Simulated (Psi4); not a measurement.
**wB97X/def2-TZVP run of CSeO (carbonyl selenide)**

Aim: the vertical singlet–triplet gap of CSeO (carbonyl selenide) at wB97X/def2-TZVP, from 2 runs. 

The calculation is run with Psi4 1.11.

**Measured values to compare with.**

From NIST CCCBDB, for the gas: dipole moment 0.75 D.

The runs below are set against these values where they give the same quantity.

## Step 1: Starting point

CSeO: 3 atoms, total charge 0, spin state singlet. SMILES: `O=C=[Se]`. The coordinates come from a PBE0-D4/def2-TZVP relaxation.

Bond lengths: O1–C2 1.149 Å, C2–Se3 1.707 Å. Angles: O1–C2–Se3 180.0°.

## Step 2: The energy at wB97X/def2-TZVP

job.in

```
memory 2200 MB

molecule {
  O     -0.819960     0.994920    -0.346520
  C     -0.114120     0.138480    -0.048230
  Se     0.934090    -1.133390     0.394750
  symmetry c1
}

set {
  basis                def2-TZVP
  reference            rks
  puream               true
  e_convergence        1e-09
  d_convergence        1e-08
  scf_type             pk
  dft_radial_points    99
  dft_spherical_points 590
}

result, w = energy('wb97x', return_wfn=True)
oeprop(w, 'MULLIKEN_CHARGES', 'WIBERG_LOWDIN_INDICES', 'DIPOLE')
```

Launch:

```console
$ psi4 -i job.in -o job.out -n 1
```

job.out:

```text
Psi4 1.11 release

   => Loading Basis Set <=

    Name: DEF2-TZVP
    Role: ORBITAL
    Keyword: BASIS

         ---------------------------------------------------------
                                   SCF
                              RKS Reference
                        1 Threads,   2098 MiB Core
         ---------------------------------------------------------

  ==> Geometry <==

    Molecular point group: c1
    Full point group: C_inf_v

    Geometry (in Angstrom), charge = 0, multiplicity = 1:

       Center              X                  Y                   Z               Mass
    ------------   -----------------  -----------------  -----------------  -----------------
         O            0.000005170455     0.000000846267     2.242765415292    15.994914619570
         C            0.000005170455     0.000000846267     1.093558513425    12.000000000000
         SE          -0.000001811220    -0.000000296449    -0.613084033024    79.916521800000

  Running in c1 symmetry.

  Rotational constants: A = ************  B =      0.13503  C =      0.13503 [cm^-1]
  Rotational constants: A = ************  B =   4048.11015  C =   4048.11015 [MHz]
  Nuclear repulsion =  135.757233553286994

  Charge       = 0
  Multiplicity = 1
  Electrons    = 48
  Nalpha       = 24
  Nbeta        = 24

  ==> Algorithm <==

  SCF Algorithm Type is PK.
  DIIS enabled.
  MOM disabled.
  Fractional occupation disabled.
  Guess Type is SAD.
  Energy threshold   = 1.00e-09
  Density threshold  = 1.00e-08
  Integral threshold = 1.00e-12

  ==> Primary Basis <==

  Basis Set: DEF2-TZVP
    Blend: DEF2-TZVP
    Number of shells: 38
    Number of basis functions: 110
    Number of Cartesian functions: 127
    Spherical Harmonics?: true
    Max angular momentum: 3

  ==> DFT Potential <==

   => LibXC <=

    Version 7.1.2

   => Composite Functional: WB97X <=

    wB97X Hyb-GGA Exchange-Correlation Functional

    Deriv               =              1
    GGA                 =           TRUE
    Meta                =          FALSE

    Exchange Hybrid     =           TRUE
    MP2 Hybrid          =          FALSE

   => Exchange-Correlation Functionals <=

    1.0000   wB97X range-separated functional

   => Exact (HF) Exchange <=

    0.8423            HF,LR [omega = 0.3000]
    0.1577               HF

   => LibXC Density Thresholds  <==

    XC_HYB_GGA_XC_WB97X:  1.00E-14

   => Molecular Quadrature <=

    Radial Scheme          =       TREUTLER
    Pruning Scheme         =           NONE
    Nuclear Scheme         =       TREUTLER

    Blocking Scheme        =         OCTREE
    BS radius alpha        =              1
    Pruning alpha          =              1
    Radial Points          =             99
    Spherical Points       =            590
    Total Points           =         165649
    Total Blocks           =           1305
    Max Points             =            256
    Max Functions          =            107
    Weights Tolerance      =       1.00E-15

  ==> Integral Setup <==

  Using in-core PK algorithm.
   Calculation information:
      Number of atoms:                   3
      Number of AO shells:              38
      Number of primitives:             79
      Number of atomic orbitals:       127
      Number of basis functions:       110

      Integral cutoff                 1.00e-12
      Number of threads:                 1

  Performing in-core PK
  Using 55915695 doubles for integral storage.
  We computed 246561 shell quartets total.
  Whereas there are 274911 unique shell quartets.

  Computing range-separated integrals for PK
  We computed 246561 wK shell quartets total.
  Whereas there are 274911 wK unique shell quartets.

  ==> DiskJK: Disk-Based J/K Matrices <==

    J tasked:                  Yes
    K tasked:                  Yes
    wK tasked:                 Yes
    Omega:               3.000E-01
    Memory [MiB]:             1142
    Schwarz Cutoff:          1E-12

  Cached 100.0% of DFT collocation blocks in 0.421 [GiB].

  Minimum eigenvalue in the overlap matrix is 7.9875463311E-04.
  Reciprocal condition number of the overlap matrix is 1.5068174731E-04.
    Using symmetric orthogonalization.

  ==> Pre-Iterations <==

  SCF Guess: Superposition of Atomic Densities via on-the-fly atomic UHF (no occupation information).

   -------------------------
    Irrep   Nso     Nmo
   -------------------------
     A        110     110
   -------------------------
    Total     110     110
   -------------------------

  ==> Iterations <==

                        Total Energy        Delta E     RMS |[F,P]|

   @RKS iter SAD: -2511.99833660417835   -2.51200e+03   0.00000e+00
   @RKS iter   1: -2514.22906551564483   -2.23073e+00   1.89310e-02 DIIS/ADIIS
   @RKS iter   2: -2514.25857068644882   -2.95052e-02   1.89087e-02 DIIS/ADIIS
   @RKS iter   3: -2514.92856389922918   -6.69993e-01   1.39950e-03 DIIS/ADIIS
   @RKS iter   4: -2514.93761677283146   -9.05287e-03   6.69851e-04 DIIS/ADIIS
   @RKS iter   5: -2514.94061265323126   -2.99588e-03   9.37670e-05 DIIS
   @RKS iter   6: -2514.94065541854980   -4.27653e-05   6.56474e-05 DIIS
   @RKS iter   7: -2514.94067946472614   -2.40462e-05   9.82693e-06 DIIS
   @RKS iter   8: -2514.94068156382309   -2.09910e-06   2.66746e-06 DIIS
   @RKS iter   9: -2514.94068165672888   -9.29058e-08   2.26162e-07 DIIS
   @RKS iter  10: -2514.94068165745011   -7.21229e-10   4.15116e-08 DIIS
   @RKS iter  11: -2514.94068165747103   -2.09184e-11   6.26582e-09 DIIS
  Energy and wave function converged.

  ==> Post-Iterations <==

   Electrons on quadrature grid:
      Ntotal   =   48.0000000070 ; deviation = 7.045e-09

    Orbital Energies [Eh]
    ---------------------

    Doubly Occupied:

       1A   -453.701436     2A    -58.110419     3A    -52.164121
       4A    -52.161373     5A    -52.161373     6A    -19.291069
       7A    -10.430745     8A     -7.934232     9A     -5.884443
      10A     -5.874484    11A     -5.874484    12A     -2.247114
      13A     -2.242628    14A     -2.242628    15A     -2.234655
      16A     -2.234655    17A     -1.282615    18A     -0.909688
      19A     -0.675273    20A     -0.599247    21A     -0.599247
      22A     -0.564711    23A     -0.376194    24A     -0.376194

    Virtual:

      25A      0.042915    26A      0.042915    27A      0.099807
      28A      0.164026    29A      0.215168    30A      0.277807
      31A      0.277807    32A      0.332832    33A      0.332832
      34A      0.332841    35A      0.332841    36A      0.353063
      37A      0.474417    38A      0.474417    39A      0.483718
      40A      0.591356    41A      0.645543    42A      0.645543
      43A      0.733977    44A      0.733977    45A      0.735589
      46A      0.837376    47A      0.909927    48A      1.027059
      49A      1.027059    50A      1.237214    51A      1.237215
      52A      1.254797    53A      1.366979    54A      1.366979
      55A      1.424725    56A      1.424726    57A      1.434189
      58A      1.440124    59A      1.440124    60A      1.452136
      61A      1.452136    62A      1.478432    63A      1.520545
      64A      1.520545    65A      1.681737    66A      1.700951
      67A      1.700951    68A      1.863149    69A      1.863149
      70A      2.127260    71A      2.210356    72A      2.210356
      73A      2.323197    74A      2.489597    75A      2.707996
      76A      2.707996    77A      2.967301    78A      2.967302
      79A      2.975766    80A      2.975766    81A      2.988359
      82A      2.988359    83A      3.105736    84A      3.105736
      85A      3.114717    86A      3.429580    87A      3.557827
      88A      3.557828    89A      3.710225    90A      3.739667
      91A      3.739667    92A      3.846689    93A      3.846689
      94A      4.094225    95A      4.708932    96A      5.191829
      97A      5.191829    98A      5.575223    99A      5.575224
     100A      6.335402   101A      6.335403   102A      6.432011
     103A      6.432011   104A      6.585865   105A      6.810156
     106A      6.810156   107A      7.137944   108A      7.591315
     109A     22.708967   110A     43.819461

    Final Occupation by Irrep:
              A
    DOCC [    24 ]
    NA   [    24 ]
    NB   [    24 ]

  @RKS Final Energy: -2514.94068165747103

   => Energetics <=

    Nuclear Repulsion Energy =            135.7572335532869943
    One-Electron Energy =               -3767.2699955388479793
    Two-Electron Energy =                1195.5690921692860229
    DFT Exchange-Correlation Energy =     -78.9970118411960840
    Empirical Dispersion Energy =           0.0000000000000000
    VV10 Nonlocal Energy =                  0.0000000000000000
    Total Energy =                      -2514.9406816574714867

Computation Completed

Properties will be evaluated at   0.000000,   0.000000,   0.000000 [a0]

Properties computed using the SCF density matrix

 Multipole Moments:

 ------------------------------------------------------------------------------------
     Multipole            Electronic (a.u.)      Nuclear  (a.u.)        Total (a.u.)
 ------------------------------------------------------------------------------------

 L = 1.  Multiply by 2.5417464519 to convert [e a0] to [Debye]
 Dipole X            :         -0.0000205            0.0000204           -0.0000000
 Dipole Y            :         -0.0000033            0.0000033           -0.0000000
 Dipole Z            :         -7.1532843            6.9137847           -0.2394996
 Magnitude           :                                                    0.2394996

 ------------------------------------------------------------------------------------

	total time  =         17 seconds =       0.28 minutes

Properties will be evaluated at   0.000000,   0.000000,   0.000000 [a0]
OEProp: No title given, name of density matrix used for the following properties is 'SCF density'

 Multipole Moments:

 ------------------------------------------------------------------------------------
     Multipole            Electronic (a.u.)      Nuclear  (a.u.)        Total (a.u.)
 ------------------------------------------------------------------------------------

 L = 1.  Multiply by 2.5417464519 to convert [e a0] to [Debye]
 Dipole X            :         -0.0000205            0.0000204           -0.0000000
 Dipole Y            :         -0.0000033            0.0000033           -0.0000000
 Dipole Z            :         -7.1532843            6.9137847           -0.2394996
 Magnitude           :                                                    0.2394996

 ------------------------------------------------------------------------------------
  Mulliken Charges: (a.u.)
   Center  Symbol    Alpha    Beta     Spin     Total
       1     O     4.06259  4.06259  0.00000 -0.12518
       2     C     2.94571  2.94571  0.00000  0.10859
       3    SE    16.99170 16.99170  0.00000  0.01659

   Total alpha = 24.00000, Total beta = 24.00000, Total charge =  0.00000

  Wiberg Bond Indices using Orthogonal Lowdin Orbitals:

  Irrep: 1 Size: 3 x 3

                 1                   2                   3

    1     0.00000000000000     2.97880810506807     0.34169801405550
    2     2.97880810506807     0.00000000000000     2.64749966551586
    3     0.34169801405550     2.64749966551586     0.00000000000000

  Atomic Valences:

 #  #
 Irrep: 1
      1:    3.320506119123568
      2:    5.626307770583932
      3:    2.989197679571365

    Psi4 run time: 0:00:17.47
```

Wall time 19 s (1 thread of AMD EPYC 7R43 (Zen 3), shared host); peak memory 1.1 GiB.

(Part 1 of 2 ends here.)
